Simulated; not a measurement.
# TiCo2: convergence and cost

The task, for TiCo2: test the k-point mesh shifted by half a step.

Computed with an electronic-structure code (DFT r2SCAN, scalar-relativistic, plane waves, PAW, unless a step's input says otherwise).

2 further runs of the same task are left out: 1 that didn't finish, 1 set aside as unsound or not needed. Runs told in other sessions of the task aren't counted.

## (1) The starting structure

It takes space group Fd-3m (No. 227, cubic). The conventional cell has a = 6.704 Å, b = 6.704 Å, c = 6.704 Å, α = 90.00°, β = 90.00°, γ = 90.00°. Ti (site symmetry -43m) has 12 Co at 2.78 Å and 4 Ti at 2.90 Å in its first shell of neighbours. Co (site symmetry -3m) is surrounded by 6 Co at 2.37 Å and 6 Ti at 2.78 Å.

Coordinates:

```xyz
6
Lattice="0.0000 3.3520 3.3520 3.3520 0.0000 3.3520 3.3520 3.3520 0.0000" Properties=species:S:1:pos:R:3 pbc="T T T"
Ti    3.3520    3.3520    3.3520
Ti    5.0280    5.0280    5.0280
Co    0.8380    0.8380    0.8380
Co    0.8380    2.5140    2.5140
Co    2.5140    2.5140    0.8380
Co    2.5140    0.8380    2.5140
```

The structure comes from the Crystallography Open Database; it is used as listed.

## (2) The base run, which the others are set against

input.yaml reads:

```yaml
crystal:
  lattice:
    - [0.0, 3.352, 3.352]
    - [3.352, 0.0, 3.352]
    - [3.352, 3.352, 0.0]
  atoms:
    - { symbol: Ti, position: [0.5, 0.5, 0.5], spin: -0.75 }
    - { symbol: Ti, position: [0.75, 0.75, 0.75], spin: -0.75 }
    - { symbol: Co, position: [0.125, 0.125, 0.125], spin: 1.7 }
    - { symbol: Co, position: [0.625, 0.125, 0.125], spin: 1.7 }
    - { symbol: Co, position: [0.125, 0.125, 0.625], spin: 1.7 }
    - { symbol: Co, position: [0.125, 0.625, 0.125], spin: 1.7 }
basis:
  ecutwfc: 500
kpoints:
  mp_grid: { grid: [10, 10, 10] }
hamiltonian:
  xc: r2scan
scf:
  occupations: { method: gaussian, width: 0.1 }
output:
  forces: true
  stress: true
  eigenvalues: true
  populations: true
  write_density: true
  write_potential: true
  elf: true
  volumetric_format: npy
magnetization:
  spin_polarized: true
```

It was run beforehand and gave: -4256.0563 eV/atom at zero smearing, pressure -1.32 GPa, largest force 0.000 eV/Å, no gap on the mesh, site moments Ti -0.67 (×2), Co +1.55 (×4) μB, in 23 SCF cycles and 2.3 min.

## (3) K-point mesh shifted by half a step: 4×4×4

input.yaml reads:

```yaml
crystal:
  lattice:
    - [0.0, 3.352, 3.352]
    - [3.352, 0.0, 3.352]
    - [3.352, 3.352, 0.0]
  atoms:
    - { symbol: Ti, position: [0.5, 0.5, 0.5], spin: -0.73 }
    - { symbol: Ti, position: [0.75, 0.75, 0.75], spin: -0.73 }
    - { symbol: Co, position: [0.125, 0.125, 0.125], spin: 1.71 }
    - { symbol: Co, position: [0.625, 0.125, 0.125], spin: 1.71 }
    - { symbol: Co, position: [0.125, 0.125, 0.625], spin: 1.71 }
    - { symbol: Co, position: [0.125, 0.625, 0.125], spin: 1.71 }
basis:
  ecutwfc: 500
kpoints:
  mp_grid: { grid: [4, 4, 4], shift: [0.5, 0.5, 0.5] }
hamiltonian:
  xc: r2scan
scf:
  occupations: { method: gaussian, width: 0.1 }
output:
  forces: true
  stress: true
  eigenvalues: true
  populations: true
magnetization:
  spin_polarized: true
```

On the command line:

```
$ dft run input.yaml --threads 1 --pin off --max-ram 2560MiB --backend cpu --events-out ev --progress --plain --runs-dir out
```

Standard output:

```text
Warning: crystal.symmetry: narrowed to the stabiliser of the k-point mesh — unitary ops 48 → 12; excluded 36 operations that carry a point of the 4×4×4 mesh (shift [0.5, 0.5, 0.5]) off the mesh (the run samples exactly the mesh kpoints.mp_grid names, as under crystal.symmetry.detect: false, and its converged state has the mesh's symmetry, not the crystal's; ε∞, the Born charges and the force constants of a linear response (`dielectric:` by the response, `phonons.method: dfpt`) are averaged over those of the crystal's operations that the state keeps within a tolerance, where `mesh_tensors`, `unaveraged_element` or `gamma_mean_max_change_ev_ang2` stands beside them; a row that `dielectric.field_direction` solves alone is averaged likewise, with nothing beside; a Γ-centred mesh of equal divisions is mapped onto itself by every operation and keeps the whole group, as does a half-shifted one under kpoints.further_shifts: images)
Warning: RAYON_NUM_THREADS=1 ignored (pool sized by the plan → 1); use --threads N
Engine: dft, x86_64-unknown-linux-gnu
Pseudopotentials: kind: paw
Pseudopotential: Ti, paw, valence charge 12, recommended cutoff 500 eV (meta_gga), Ti.paw
Pseudopotential: Co, paw, valence charge 17, recommended cutoff 500 eV (meta_gga), Co.paw
Functional definition: r2SCAN
  parameter k0 = 0.174
  parameter k1 = 0.065
  parameter a1 = 4.9479
  exchange = r2scan_x(k0 = k0, k1 = k1, a1 = a1)
  correlation = r2scan_c
Crystal: 6 atoms, lattice volume = 75.326 Å³
Basis set: ecut = 500 eV, 1917 PW (Γ), exchange–correlation on 144×144×144 points (64 copies of the dense FFT grid, shifted against one another)
Bands: 61, of which v1, the nominal top of the filled ones, is band 46 counted from 1 (45 counted from 0)
Symmetry: 12 space group operations
k-points: 10 of 64
Non-local potential: Ti, projectors of the file, l = 0: 3, l = 1: 2, l = 2: 3, l = 3: 1
Non-local potential: Co, projectors of the file, l = 0: 3, l = 1: 2, l = 2: 3, l = 3: 1
PAW form: soft (Blöchl's): semilocal exchange-correlation on the pseudo side does not see the compensation charge
PAW frozen core: Ti, regenerated for the run's functional (the file was generated under x = pbe(κ = 0.804, μ = 0.2195149727645171), c = pbe(β = 0.06672455060314922))
PAW frozen core: Co, regenerated for the run's functional (the file was generated under x = pbe(κ = 0.804, μ = 0.2195149727645171), c = pbe(β = 0.06672455060314922))
PAW one-centre angular grid: Ti, 590 points (default); XC on 160 Gauss nodes
PAW one-centre angular grid: Co, 590 points (default); XC on 160 Gauss nodes
Initial density: superposition of atomic densities (chi_scale 0.1, normalization cell)
Starting moments: Σ|m| = 8.3 μB on 6 of 6 sites
Initial wavefunctions: pseudopotential atomic-orbital guess
Functional: x = r2scan, c = r2scan; τ floored in thin density (d = 2e-4 eV/Å³)
SCF iter   1: F=—  HF=-25535.983003 eV  |F-HF|=—  |Δ(HF+E_count)|=         —  Δρ=7.02e-2 (↑3.76e-2 ↓7.02e-2)  dr2=6.62e0  dr2_τ=4.41e-2  dr2_m=2.53e-1  M=4.869 μB ∫|m|=7.900 μB  β_m=1.00  ethr=3.10e-3  ⟨swp⟩=4.6  Hψ=3582  notcnv=0  defer=9
Mixer restart at iter 1: flushing history
preconditioner: auto → Kerker (q_TF=auto, 2.821 Å⁻¹)  [metal: Δε(μ)=0.016 eV  Ē_g=6.112 eV  σ=0.100 eV  W_gap=0.09  n_scr=26 (ndim 8)  ℏωp=28.4 eV  f_vac=0.000  D(μ)=5.19/eV (n_scr^D=58)]
spin=Collinear: Kerker preconditioning applied to the charge; magnetization (m = ρ↑ − ρ↓) channel mixes plain (no charge-response kernel on spin).
SCF iter   2: F=—  HF=-25534.096633 eV  |F-HF|=—  |Δ(HF+E_count)|=    1.89e0  Δρ=2.65e-2 (↑2.41e-2 ↓2.65e-2)  dr2=3.13e0  dr2_τ=3.00e-2  dr2_m=2.95e-2  M=4.702 μB ∫|m|=8.128 μB  β_m=1.00  ethr=3.10e-3  ⟨swp⟩=2.4  Hψ=2116  notcnv=0  defer=119  κ⁻¹=1.0e0(r=1)
SCF iter   3: F=—  HF=-25534.886956 eV  |F-HF|=—  |Δ(HF+E_count)|=   7.90e-1  Δρ=1.91e-2 (↑1.88e-2 ↓1.91e-2)  dr2=2.23e0  dr2_τ=2.62e-3  dr2_m=1.64e-3  M=4.553 μB ∫|m|=8.192 μB  β_m=1.00  ethr=3.10e-3  ⟨swp⟩=2.0  Hψ=1434  notcnv=0  defer=125  κ⁻¹=4.6e-2(r=2)
SCF iter   4: F=—  HF=-25536.183007 eV  |F-HF|=—  |Δ(HF+E_count)|=    1.30e0  Δρ=9.57e-3 (↑9.00e-3 ↓9.57e-3)  dr2=5.74e-1  dr2_τ=2.46e-3  dr2_m=4.75e-4  M=4.279 μB ∫|m|=8.174 μB  β_m=1.00  ethr=2.42e-3  ⟨swp⟩=3.3  Hψ=2074  notcnv=0  defer=126  κ⁻¹=1.6e-2(r=3)
SCF iter   5: F=—  HF=-25536.246555 eV  |F-HF|=—  |Δ(HF+E_count)|=   6.35e-2  Δρ=7.11e-3 (↑6.71e-3 ↓7.11e-3)  dr2=1.52e-1  dr2_τ=2.68e-3  dr2_m=1.09e-3  M=4.209 μB ∫|m|=8.132 μB  β_m=1.00  ethr=6.24e-4  ⟨swp⟩=2.2  Hψ=1613  notcnv=0  defer=112  κ⁻¹=4.9e-3(r=4)
SCF iter   6: F=—  HF=-25536.327766 eV  |F-HF|=—  |Δ(HF+E_count)|=         —  Δρ=5.34e-3 (↑2.90e-3 ↓5.34e-3)  dr2=2.29e-2  dr2_τ=3.08e-4  dr2_m=2.72e-3  M=4.217 μB ∫|m|=8.244 μB  β_m=1.00  ethr=1.65e-4  ⟨swp⟩=2.2  Hψ=2159  notcnv=0  defer=112
Mixer restart at iter 6: flushing history
SCF iter   7: F=—  HF=-25536.335380 eV  |F-HF|=—  |Δ(HF+E_count)|=   7.61e-3  Δρ=4.98e-3 (↑2.41e-3 ↓4.98e-3)  dr2=2.63e-2  dr2_τ=4.20e-4  dr2_m=1.51e-3  M=4.203 μB ∫|m|=8.337 μB  β_m=1.00  ethr=2.49e-5  ⟨swp⟩=1.0  Hψ=1220  notcnv=0  defer=112  κ⁻¹=1.0e0(r=1)
SCF iter   8: F=—  HF=-25536.334882 eV  |F-HF|=—  |Δ(HF+E_count)|=   4.98e-4  Δρ=5.07e-3 (↑2.42e-3 ↓5.07e-3)  dr2=2.67e-2  dr2_τ=4.24e-4  dr2_m=1.61e-3  M=4.204 μB ∫|m|=8.332 μB  β_m=1.00  ethr=2.49e-5  ⟨swp⟩=1.0  Hψ=1220  notcnv=0  defer=112  κ⁻¹=2.5e-3(r=2)
SCF iter   9: F=—  HF=-25536.342796 eV  |F-HF|=—  |Δ(HF+E_count)|=   7.91e-3  Δρ=1.37e-3 (↑1.37e-3 ↓1.04e-3)  dr2=1.26e-3  dr2_τ=3.13e-4  dr2_m=2.92e-4  M=4.178 μB ∫|m|=8.467 μB  β_m=1.00  ethr=2.49e-5  ⟨swp⟩=2.0  Hψ=2069  notcnv=0  defer=112  κ⁻¹=4.2e-5(r=3)
SCF iter  10: F=—  HF=-25536.343059 eV  |F-HF|=—  |Δ(HF+E_count)|=   2.63e-4  Δρ=8.11e-4 (↑7.99e-4 ↓8.11e-4)  dr2=7.23e-4  dr2_τ=4.46e-5  dr2_m=4.16e-5  M=4.179 μB ∫|m|=8.448 μB  β_m=1.00  ethr=1.37e-6  ⟨swp⟩=2.0  Hψ=1726  notcnv=0  defer=110  κ⁻¹=3.2e-5(r=4)
SCF iter  11: F=—  HF=-25536.343502 eV  |F-HF|=—  |Δ(HF+E_count)|=   4.43e-4  Δρ=6.10e-4 (↑4.94e-4 ↓6.10e-4)  dr2=2.29e-4  dr2_τ=8.55e-6  dr2_m=3.73e-5  M=4.183 μB ∫|m|=8.409 μB  β_m=1.00  ethr=7.86e-7  ⟨swp⟩=2.0  Hψ=1802  notcnv=0  defer=110  κ⁻¹=2.6e-5(r=5)
SCF iter  12: F=—  HF=-25536.343846 eV  |F-HF|=—  |Δ(HF+E_count)|=   3.44e-4  Δρ=6.35e-4 (↑2.79e-4 ↓6.35e-4)  dr2=2.47e-4  dr2_τ=4.72e-6  dr2_m=3.50e-5  M=4.182 μB ∫|m|=8.399 μB  β_m=1.00  ethr=2.49e-7  ⟨swp⟩=2.5  Hψ=2067  notcnv=0  defer=105  κ⁻¹=2.5e-5(r=6)
SCF iter  13: F=—  HF=-25536.344129 eV  |F-HF|=—  |Δ(HF+E_count)|=   2.83e-4  Δρ=4.07e-4 (↑2.13e-4 ↓4.07e-4)  dr2=1.25e-4  dr2_τ=3.21e-6  dr2_m=1.06e-5  M=4.181 μB ∫|m|=8.387 μB  β_m=1.00  ethr=2.49e-7  ⟨swp⟩=2.0  Hψ=1685  notcnv=0  defer=105  κ⁻¹=1.6e-5(r=7)
SCF iter  14: F=—  HF=-25536.344338 eV  |F-HF|=—  |Δ(HF+E_count)|=   2.09e-4  Δρ=2.12e-4 (↑1.57e-4 ↓2.12e-4)  dr2=2.48e-5  dr2_τ=7.83e-7  dr2_m=7.39e-6  M=4.179 μB ∫|m|=8.373 μB  β_m=1.00  ethr=1.36e-7  ⟨swp⟩=2.0  Hψ=1894  notcnv=0  defer=105  κ⁻¹=1.5e-5(r=8)
SCF iter  15: F=—  HF=-25536.344413 eV  |F-HF|=—  |Δ(HF+E_count)|=   7.55e-5  Δρ=1.08e-4 (↑1.08e-4 ↓1.02e-4)  dr2=7.13e-6  dr2_τ=9.28e-7  dr2_m=1.18e-6  M=4.178 μB ∫|m|=8.363 μB  β_m=1.00  ethr=2.70e-8  ⟨swp⟩=2.2  Hψ=2261  notcnv=0  defer=105  κ⁻¹=1.9e-5(r=8)
SCF iter  16: F=—  HF=-25536.344431 eV  |F-HF|=—  |Δ(HF+E_count)|=   1.77e-5  Δρ=5.93e-5 (↑5.21e-5 ↓5.93e-5)  dr2=1.87e-6  dr2_τ=1.13e-7  dr2_m=2.72e-7  M=4.178 μB ∫|m|=8.360 μB  β_m=1.00  ethr=7.75e-9  ⟨swp⟩=2.0  Hψ=1967  notcnv=0  defer=105  κ⁻¹=1.3e-5(r=8)
SCF iter  17: F=—  HF=-25536.344438 eV  |F-HF|=—  |Δ(HF+E_count)|=   7.16e-6  Δρ=5.48e-5 (↑3.51e-5 ↓5.48e-5)  dr2=1.76e-6  dr2_τ=3.72e-8  dr2_m=2.44e-7  M=4.179 μB ∫|m|=8.358 μB  β_m=1.00  ethr=2.03e-9  ⟨swp⟩=2.0  Hψ=1842  notcnv=0  defer=105  κ⁻¹=9.7e-5(r=8)
SCF iter  18: F=—  HF=-25536.344442 eV  |F-HF|=—  |Δ(HF+E_count)|=   3.37e-6  Δρ=4.38e-5 (↑2.37e-5 ↓4.38e-5)  dr2=6.73e-7  dr2_τ=1.15e-8  dr2_m=1.87e-7  M=4.179 μB ∫|m|=8.358 μB  β_m=1.00  ethr=1.91e-9  ⟨swp⟩=2.0  Hψ=1887  notcnv=0  defer=105  κ⁻¹=4.5e-5(r=8)
SCF iter  19: F=—  HF=-25536.344446 eV  |F-HF|=—  |Δ(HF+E_count)|=   4.13e-6  Δρ=3.14e-5 (↑1.79e-5 ↓3.14e-5)  dr2=4.45e-7  dr2_τ=5.88e-9  dr2_m=7.11e-8  M=4.179 μB ∫|m|=8.356 μB  β_m=1.00  ethr=7.31e-10  ⟨swp⟩=2.0  Hψ=2138  notcnv=0  defer=105  κ⁻¹=4.2e-5(r=8)
SCF iter  20: F=—  HF=-25536.344448 eV  |F-HF|=—  |Δ(HF+E_count)|=   2.69e-6  Δρ=2.17e-5 (↑1.39e-5 ↓2.17e-5)  dr2=2.28e-7  dr2_τ=3.12e-9  dr2_m=2.17e-8  M=4.178 μB ∫|m|=8.356 μB  β_m=1.00  ethr=4.84e-10  ⟨swp⟩=2.0  Hψ=2153  notcnv=0  defer=105  κ⁻¹=6.7e-5(r=8)
SCF iter  21: F=—  HF=-25536.344450 eV  |F-HF|=—  |Δ(HF+E_count)|=   1.40e-6  Δρ=1.77e-5 (↑1.10e-5 ↓1.77e-5)  dr2=1.31e-7  dr2_τ=2.68e-9  dr2_m=4.02e-8  M=4.178 μB ∫|m|=8.356 μB  β_m=1.00  ethr=2.48e-10  ⟨swp⟩=2.0  Hψ=2147  notcnv=0  defer=105  κ⁻¹=3.0e-5(r=8)
SCF iter  22: F=—  HF=-25536.344451 eV  |F-HF|=—  |Δ(HF+E_count)|=   8.32e-7  Δρ=1.19e-5 (↑8.92e-6 ↓1.19e-5)  dr2=6.06e-8  dr2_τ=1.77e-9  dr2_m=9.54e-9  M=4.178 μB ∫|m|=8.355 μB  β_m=1.00  ethr=1.43e-10  ⟨swp⟩=2.0  Hψ=2166  notcnv=0  defer=105  κ⁻¹=3.2e-5(r=8)
SCF iter  23: F=—  HF=-25536.344451 eV  |F-HF|=—  |Δ(HF+E_count)|=   5.97e-7  Δρ=6.20e-6 (↑4.60e-6 ↓6.20e-6)  dr2=1.98e-8  dr2_τ=4.82e-10  dr2_m=2.89e-9  M=4.178 μB ∫|m|=8.355 μB  β_m=1.00  ethr=6.58e-11  ⟨swp⟩=2.0  Hψ=2159  notcnv=0  defer=105  κ⁻¹=1.2e-4(r=8)
SCF iter  24: F=-25536.344451 eV  HF=-25536.344451 eV  |F-HF|=1.72e-9  |Δ(HF+E_count)|=   1.32e-7  Δρ=5.94e-6 (↑3.36e-6 ↓5.94e-6)  dr2=3.48e-8  dr2_τ=3.63e-10  dr2_m=3.65e-9  M=4.178 μB ∫|m|=8.355 μB  ethr=2.16e-11  ⟨swp⟩=8.5  Hψ=4882  notcnv=0
SCF 1 converged in 24 iterations: F = -25536.344451 eV  dr2 = 3.48e-8
this state was not tested for a lower state beside it, because the mixer in use, unlike msr1, does not test its closes by its own steps (another_mixer; see scf.mixing.algorithm and scf.lower_state_search)
SCF converged after 24 iterations
Magnetization: 4.1780 μB (48.0890 up, 43.9110 down)
Absolute magnetization: 8.3569 μB (∫|ρ↑−ρ↓|, with the PAW one-centre terms)
Spin contamination: 1.2279 ħ² per cell (⟨S²⟩ above its minimum at these occupations)
Per-site moments (μB) at R_I (Å): [(-0.6541209318915486, 1.1464742744061027), (-0.6541209318915486, 1.1464742744061027), (1.6343326023678486, 0.9777165463466391), (1.5358279419755907, 0.9777165463466391), (1.5358279419755885, 0.9777165463466391), (1.5358279419755902, 0.9777165463466391)]
Free energy (F): -25536.344451 eV
Harris-Foulkes:  -25536.344451 eV  (|F-HF|=1.72e-9)
Internal energy: -25536.321769 eV  (E = F + TS)
E sigma→0 (E₀):  -25536.333110 eV
Entropy (-TS):   -0.022682 eV (-3.780 meV/atom)
Fermi energy:    17.264637 eV
--- Per-component energies (eV) ---
  E_band       = -1451.916574
  E_kinetic    = 2367.434504
  E_local      = -14358.710280  (includes V_loc(G=0)·N_el)
  E_nonlocal   = 1827.510484
  E_hartree    = 6103.197229
  E_xc         = -820.296145
  E_vxc        = -1191.405697  (∫ρ·V_xc dr)
  E_paw        = -8202.882077  (= ΣΔE_a)
  E_vpaw       = -2380.886719  (= ΣTr[D̂ρ^β])
  E_aug_tail   = 0.000335  (compensation charges beyond the density's cutoff)
  E_vtau       = 77.743133  (kinetic-family band-sum trace: ∫τ·v_τ [+ j·A + Jᵃ·Aᵃ] dr)
  E_ewald      = -12450.888079
  E_core_change = -1.687739  (= ΣΔE_core)
  E_smearing   = -0.022682  (= −TS)
  E_closure    = 0.000000  (closes the sum)
  Σ components = -25536.344451   (vs F -25536.344451, Δ=0.00e0)
--- Forces (eV/Å), atoms counted from 1 ---
  atom   1  Ti     0.01688818     0.01688818     0.01688818
  atom   2  Ti    -0.01688818    -0.01688818    -0.01688818
  atom   3  Co     0.00000000     0.00000000    -0.00000000
  atom   4  Co     0.00000000    -0.00000000    -0.00000000
  atom   5  Co     0.00000000    -0.00000000     0.00000000
  atom   6  Co    -0.00000000     0.00000000     0.00000000
  max |Σ_I F_I| component: 3.47e-18 eV/Å
--- Stress (GPa, compression-positive) ---
       -1.223149       0.223046       0.223046
        0.223046      -1.223149       0.223046
        0.223046       0.223046      -1.223149
  P = ⅓ Tr σ = -1.2231 GPa (-12.231 kbar)
--- Band table (eV; the first three rows and the last of 20) ---
  k-point 0 ↑: bands = ["-83.0766", "-82.9747", "-82.9336", "-82.9336", "-45.0340", "-44.9296", "-44.9296", "-44.8893", "-44.8370", "-44.8370", "-44.7152", "-44.7152", "-44.6687", "-44.6449", "-44.5765", "-44.5765", "-42.0192", "-41.9426", "-17.2613", "-17.2613", "-17.2432", "-17.0739", "-17.0739", "-17.0648", "8.7126", "11.5158", "12.0790", "12.1017", "12.1017", "12.8217", "12.9017", "12.9017", "13.1664", "13.1664", "14.6090", "14.6090", "14.7875", "14.7875", "14.8376", "14.9324", "15.0687", "15.0687", "15.7952", "15.7952", "16.3140", "16.3686", "16.3686", "16.4772", "16.9547", "16.9547", "17.3221", "18.0927", "18.0927", "19.0565", "19.8611", "19.8611", "22.1285", "22.8244", "22.8244", "25.0770", "25.0770"]
  k-point 1 ↑: bands = ["-83.0745", "-82.9710", "-82.9395", "-82.9336", "-44.9949", "-44.9263", "-44.9020", "-44.8691", "-44.8271", "-44.8133", "-44.7467", "-44.7175", "-44.6869", "-44.6733", "-44.6162", "-44.5835", "-42.0075", "-41.9533", "-17.2770", "-17.2706", "-17.2377", "-17.0868", "-17.0642", "-17.0453", "9.6014", "11.7931", "12.1686", "12.3486", "12.3668", "12.6027", "13.0909", "13.0925", "13.3278", "13.4819", "13.9918", "14.1678", "14.2334", "14.5087", "14.5908", "14.6433", "14.7953", "14.8056", "14.9267", "15.5014", "15.5861", "16.1228", "16.5214", "17.1182", "17.1588", "17.5223", "17.7311", "17.8779", "17.9808", "19.6232", "19.8556", "19.9195", "20.7685", "21.2032", "22.3610", "24.0349", "25.2040"]
  k-point 2 ↑: bands = ["-83.0741", "-82.9617", "-82.9493", "-82.9337", "-44.9793", "-44.9251", "-44.8939", "-44.8586", "-44.7722", "-44.7660", "-44.7582", "-44.7460", "-44.7184", "-44.7087", "-44.6424", "-44.5896", "-41.9980", "-41.9622", "-17.2809", "-17.2808", "-17.2352", "-17.0947", "-17.0542", "-17.0375", "10.5349", "11.8033", "12.1281", "12.4710", "12.5459", "12.6477", "13.2156", "13.2585", "13.5051", "13.6601", "13.7076", "13.8089", "13.8580", "13.9107", "14.0542", "14.2544", "14.7205", "14.7888", "14.8652", "15.2124", "15.2380", "16.1725", "16.8603", "17.3619", "17.5322", "17.7038", "17.7702", "17.9156", "18.3769", "18.8035", "19.8179", "19.8440", "20.8066", "20.9330", "21.1297", "24.5820", "24.7842"]
  k-point 9 ↓: bands = ["-80.5326", "-80.4980", "-80.4862", "-80.4708", "-42.7470", "-42.7098", "-42.5556", "-42.4341", "-42.4118", "-42.3822", "-42.3566", "-42.3480", "-42.2860", "-42.2785", "-42.2750", "-42.2600", "-42.2064", "-42.1903", "-18.0591", "-18.0285", "-17.9658", "-17.8706", "-17.7821", "-17.7777", "10.6695", "11.7454", "12.6463", "13.3374", "13.5178", "13.9618", "14.4387", "14.7192", "14.8046", "14.8373", "15.0572", "15.0680", "15.2715", "15.3071", "15.4689", "15.4801", "16.2868", "16.4660", "16.5863", "16.9698", "17.5528", "17.7442", "17.7733", "17.9461", "17.9937", "18.1037", "18.3909", "18.6251", "18.8119", "18.9339", "19.2186", "19.6234", "19.9717", "20.7841", "21.2219", "25.2904", "25.4450"]
--- Löwdin populations: 6 sites ---
  site symbol       q [e]    m [muB]
     0     Ti     11.8265    -0.8150
     1     Ti     11.8265    -0.8150
     2     Co     16.7543     1.6125
     3     Co     16.7728     1.5188
     4     Co     16.7728     1.5188
     5     Co     16.7728     1.5188
  spilling = 0.013850 (of n_electrons = 92.000000)
```

It took 21 s on 1 thread of Oxide Virtual Turin-like (Zen 5), shared host; peak memory 0.68 GiB.

This run gives -4256.0555 eV/atom at zero smearing, pressure -1.22 GPa, largest force 0.029 eV/Å and no gap on the mesh. Site moments in spheres: Ti -0.65 (×2), Co +1.63, Co +1.54 (×3) μB; cell moment 4.18 μB. The log warns that the state wasn't tested for a lower one; that the mesh lowers the symmetry.

[end of part 1 of 3]
